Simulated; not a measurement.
# BePd: a trial structure relaxed

Where does BePd go from the start given, structure reported for this formula (Pm-3m, No. 221)?

Program: an electronic-structure code. Level of theory: DFT r2SCAN, scalar-relativistic, plane waves, PAW. These are calculated values, not measurements.

## 1. The structure to begin with

The structure is cubic, space group Pm-3m (No. 221). Conventional cell: a = 2.813 Å, b = 2.813 Å, c = 2.813 Å, α = 90.00°, β = 90.00°, γ = 90.00°. Be (site symmetry m-3m) has 8 Pd at 2.44 Å as nearest neighbours. Pd (site symmetry m-3m) is surrounded by 8 Be at 2.44 Å.

Coordinates:

```xyz
2
Lattice="2.8130 0.0000 0.0000 0.0000 2.8130 0.0000 0.0000 0.0000 2.8130" Properties=species:S:1:pos:R:3 pbc="T T T"
Be    0.0000    0.0000    0.0000
Pd    1.4065    1.4065    1.4065
```

## 2. A first look at the start

The input, input.yaml:

```yaml
crystal:
  lattice:
    - [2.813, 0.0, 0.0]
    - [0.0, 2.813, 0.0]
    - [0.0, 0.0, 2.813]
  atoms:
    - { symbol: Be, position: [0.0, 0.0, 0.0] }
    - { symbol: Pd, position: [0.5, 0.5, 0.5] }
basis:
  ecutwfc: 500
kpoints:
  mp_grid: { grid: [6, 6, 6] }
hamiltonian:
  xc: r2scan
scf:
  occupations: { method: gaussian, width: 0.1 }
  lower_state_search: "off"
output:
  forces: true
  stress: true
  eigenvalues: true
```

Started as:

```
$ dft run input.yaml --threads 1 --pin off --max-ram 2560MiB --backend cpu --events-out ev --progress --plain --runs-dir out
```

Standard output (excerpt; [...] marks lines left out):

```text
Warning: RAYON_NUM_THREADS=1 ignored (pool sized by the plan → 1); use --threads N
[...]
Pseudopotentials: kind: paw
Pseudopotential: Be, paw, valence charge 2, recommended cutoff 500 eV (meta_gga), Be.paw
Pseudopotential: Pd, paw, valence charge 18, recommended cutoff 500 eV (meta_gga), Pd.paw
Functional definition: r2SCAN
[...]
Crystal: 2 atoms, lattice volume = 22.259 Å³
Basis set: ecut = 500 eV, 587 PW (Γ), exchange–correlation on 96×96×96 points (64 copies of the dense FFT grid, shifted against one another)
Bands: 14, of which v1, the nominal top of the filled ones, is band 10 counted from 1 (9 counted from 0)
Symmetry: 48 space group operations
Space group: Pm-3m (ITA 221), of the structure as read, at distance tolerance 2.8e-5 Å
k-points: 20 of 216
[...]
SCF iter   1: F=-7080.199921 eV  HF=-7080.183508 eV  |F-HF|=1.64e-2  |Δ(HF+E_count)|=         —  Δρ=1.25e-2  dr2=2.28e-2  dr2_τ=2.51e-2  ethr=1.77e-3  ⟨swp⟩=5.2  Hψ=1645  notcnv=0
[...]
SCF iter   6: F=-7080.211486 eV  HF=-7080.211486 eV  |F-HF|=4.60e-9  |Δ(HF+E_count)|=   2.50e-6  Δρ=7.48e-6  dr2=5.88e-9  dr2_τ=7.19e-10  ethr=5.00e-10  ⟨swp⟩=3.5  Hψ=1136  notcnv=0
[...]
SCF converged after 6 iterations
Free energy (F): -7080.211486 eV
[...]
E sigma→0 (E₀):  -7080.208531 eV
Entropy (-TS):   -0.005909 eV (-2.955 meV/atom)
Fermi energy:    16.778352 eV
[...]
--- Forces (eV/Å), atoms counted from 1 ---
  atom   1  Be    -0.00000000     0.00000000    -0.00000000
  atom   2  Pd     0.00000000    -0.00000000     0.00000000
[...]
--- Stress (GPa, compression-positive) ---
        0.172083      -0.000000       0.000000
        0.000000       0.172083      -0.000000
        0.000000      -0.000000       0.172083
  P = ⅓ Tr σ = 0.1721 GPa (1.721 kbar)
--- Band table (eV; the first three rows and the last of 20) ---
  k-point 0: bands = ["-71.0782", "-35.8708", "-35.8708", "-35.8708", "6.5981", "10.9893", "10.9893", "14.3303", "14.3303", "14.3303", "22.7214", "22.7214", "22.7214", "31.5902"]
[...]
```

It took 1.6 s on 1 thread of Arm Neoverse V2, shared host; peak memory 0.31 GiB.

Read-out: pressure 0.2 GPa, largest force 0.00 eV/Å, gap on this mesh none (metal). By this gap the next run takes a mesh of 20×20×20.

## 3. Full relaxation

input.yaml: that of step 2 with these lines changed.

```diff
@@ -11,3 +11,3 @@
 kpoints:
-  mp_grid: { grid: [6, 6, 6] }
+  mp_grid: { grid: [20, 20, 20] }
 hamiltonian:
@@ -16,3 +16,2 @@
   occupations: { method: gaussian, width: 0.1 }
-  lower_state_search: "off"
 output:
@@ -21 +20,6 @@
   eigenvalues: true
+relax:
+  adjacent_minimum: "off"
+  f_tol: 0.01
+  max_steps: 80
+  cell: { stress_tol: 0.05 }
```

Started as:

```
$ dft run input.yaml --threads 1 --pin off --max-ram 2560MiB --backend cpu --events-out ev --progress --plain --runs-dir out
```

Standard output (excerpt; [...] marks lines left out):

```text
Warning: RAYON_NUM_THREADS=1 ignored (pool sized by the plan → 1); use --threads N
[...]
[... 4 set-up lines as earlier in the session ...]
[...]
Crystal: 2 atoms, lattice volume = 22.259 Å³
Basis set: ecut = 500 eV, 587 PW (Γ), exchange–correlation on 96×96×96 points (64 copies of the dense FFT grid, shifted against one another)
Bands: 14, of which v1, the nominal top of the filled ones, is band 10 counted from 1 (9 counted from 0)
[... 2 set-up lines as earlier in the session ...]
k-points: 286 of 8000
[...]
--- Stress (GPa, compression-positive) ---
        0.028728      -0.000000       0.000000
       -0.000000       0.028728      -0.000000
        0.000000      -0.000000       0.028728
  P = ⅓ Tr σ = 0.0287 GPa (0.287 kbar)
--- Band table (eV; the first three rows and the last of 286) ---
  k-point 0: bands = ["-71.0526", "-35.8451", "-35.8451", "-35.8451", "6.6111", "11.0087", "11.0087", "14.3564", "14.3564", "14.3564", "22.7417", "22.7417", "22.7417", "31.6197"]
[...]
--- Relaxed structure (2 steps of the walk, 2 accepted, 1 SCFs on fresh bases) ---
  F+E_penalty+E_count = -7080.24070971 eV   max|allowed force component| = 4.240e-30 eV/Å   (the final SCF, on the basis selected at the relaxed cell)
  cell:  # Å, volume = 22.2375 Å³
    - [2.8120850452059725, 2.407412430484045e-35, 0.0]
    - [1.6049416203226965e-35, 2.8120850452059725, -1.0030885127016853e-36]
    - [-8.024708101613482e-36, -1.0030885127016853e-36, 2.8120850452059725]
  atoms:
    - { symbol: Be, position: [-7.854549544476363e-90, -9.818186930595453e-91, -2.2286893723375515e-38] }
    - { symbol: Pd, position: [0.5, 0.5, 0.5] }
```

Run time: 33 s. Hardware: 1 thread of Arm Neoverse V2, shared host; peak memory 0.45 GiB.

The steps of the relaxation:

| step | energy from step 1 (eV/cell) | largest force component (eV/Å) | pressure (GPa) | volume (Å³) |
| --- | --- | --- | --- | --- |
| 1 | 0.0000 | 0.0000 | -0.15 | 22.26 |
| 2 | 0.0000 | 0.0000 | 0.03 | 22.24 |
| 3 | 0.0000 | 0.0000 | 0.03 | 22.24 |

Step 1 is the start. Step 3 repeats the geometry before it on a plane-wave basis chosen anew for that cell, so its energy need not be comparable with the rows above.

|  | before | after | change |
| --- | --- | --- | --- |
| a (Å) | 2.813 | 2.812 | 0.0 % |
| b (Å) | 2.813 | 2.812 | 0.0 % |
| c (Å) | 2.813 | 2.812 | 0.0 % |
| volume (Å³/atom) | 11.13 | 11.12 | -0.1 % |
| shortest distance (Å) | 2.436 | 2.435 | 0.0 % |
| space group (0.01 Å) | Pm-3m | Pm-3m | same |

The run keeps the 48 symmetry operations of the start, so it could not have lowered the symmetry.

## 4. Changing settings: occupations.width 0.025

The input, input.yaml:

```yaml
crystal:
  lattice:
    - [2.8120850452, 0.0, 0.0]
    - [0.0, 2.8120850452, 0.0]
    - [0.0, 0.0, 2.8120850452]
  atoms:
    - { symbol: Be, position: [0.0, 0.0, 0.0] }
    - { symbol: Pd, position: [0.5, 0.5, 0.5] }
basis:
  ecutwfc: 500
kpoints:
  mp_grid: { grid: [20, 20, 20] }
hamiltonian:
  xc: r2scan
scf:
  occupations: { method: gaussian, width: 0.025 }
output:
  forces: true
  eigenvalues: true
  stress: true
```

Started as:

```
$ dft run input.yaml --threads 1 --pin off --max-ram 2560MiB --backend cpu --events-out ev --progress --plain --runs-dir out
```

Standard output (excerpt; [...] marks lines left out):

```text
Warning: RAYON_NUM_THREADS=1 ignored (pool sized by the plan → 1); use --threads N
[...]
[... 4 set-up lines as earlier in the session ...]
[...]
Crystal: 2 atoms, lattice volume = 22.237 Å³
Basis set: ecut = 500 eV, 587 PW (Γ), exchange–correlation on 96×96×96 points (64 copies of the dense FFT grid, shifted against one another)
Bands: 14, of which v1, the nominal top of the filled ones, is band 10 counted from 1 (9 counted from 0)
[... 2 set-up lines as earlier in the session ...]
k-points: 286 of 8000
[...]
SCF iter   1: F=—  HF=-7080.210654 eV  |F-HF|=—  |Δ(HF+E_count)|=         —  Δρ=1.25e-2  dr2=2.41e-2  dr2_τ=2.53e-2  ethr=1.77e-3  ⟨swp⟩=6.0  Hψ=22999  notcnv=0
[...]
SCF iter   6: F=-7080.238815 eV  HF=-7080.238815 eV  |F-HF|=2.71e-9  |Δ(HF+E_count)|=   2.44e-6  Δρ=7.65e-6  dr2=6.25e-9  dr2_τ=7.14e-10  ethr=5.00e-10  ⟨swp⟩=3.5  Hψ=16239  notcnv=0
[...]
SCF converged after 6 iterations
Free energy (F): -7080.238815 eV
[...]
E sigma→0 (E₀):  -7080.238728 eV
Entropy (-TS):   -0.000173 eV (-0.087 meV/atom)
Fermi energy:    16.872398 eV
[...]
--- Forces (eV/Å), atoms counted from 1 ---
  atom   1  Be    -0.00000000     0.00000000    -0.00000000
  atom   2  Pd     0.00000000    -0.00000000     0.00000000
[...]
--- Stress (GPa, compression-positive) ---
        0.034588       0.000000       0.000000
        0.000000       0.034588       0.000000
        0.000000       0.000000       0.034588
  P = ⅓ Tr σ = 0.0346 GPa (0.346 kbar)
--- Band table (eV; the first three rows and the last of 286) ---
  k-point 0: bands = ["-71.0506", "-35.8431", "-35.8431", "-35.8431", "6.6111", "11.0100", "11.0100", "14.3580", "14.3580", "14.3580", "22.7413", "22.7413", "22.7413", "31.6200"]
[...]
```

It took 10 s on 1 thread of Arm Neoverse V2, shared host; peak memory 0.43 GiB.

| run | ending | energy change | pressure (GPa) | gap (eV) | force (eV/Å) | cycles | time |
| --- | --- | --- | --- | --- | --- | --- | --- |
| step 3 | converged | 0 | 0.0 | 0.00 | 0.00 | - | 33 s |
| variant | converged | -0.1 meV/atom (σ→0) | 0.0 | 0.00 | 0.00 | 6 | 10 s |

Changing the smearing leaves the energy as it was (-0.1 meV/atom).

## 5. Results

Formation energies count from the elements, computed with the same settings in runs not shown here.

```
                          quantity                                                                      value
                              cell  a = 2.812 Å, b = 2.812 Å, c = 2.812 Å, α = 90.00°, β = 90.00°, γ = 90.00°
                       space group                                                            Pm-3m (No. 221)
                            volume                                                              11.12 Å³/atom
                   gap on the mesh                                                               none (metal)
formation energy from the elements                                                             -0.575 eV/atom
```

The space group stayed Pm-3m, and from the first guess the volume went from 11.13 to 11.12 Å³/atom. With -0.58 eV/atom it lies under the elements, which doesn't yet make it stable against other compounds of them.
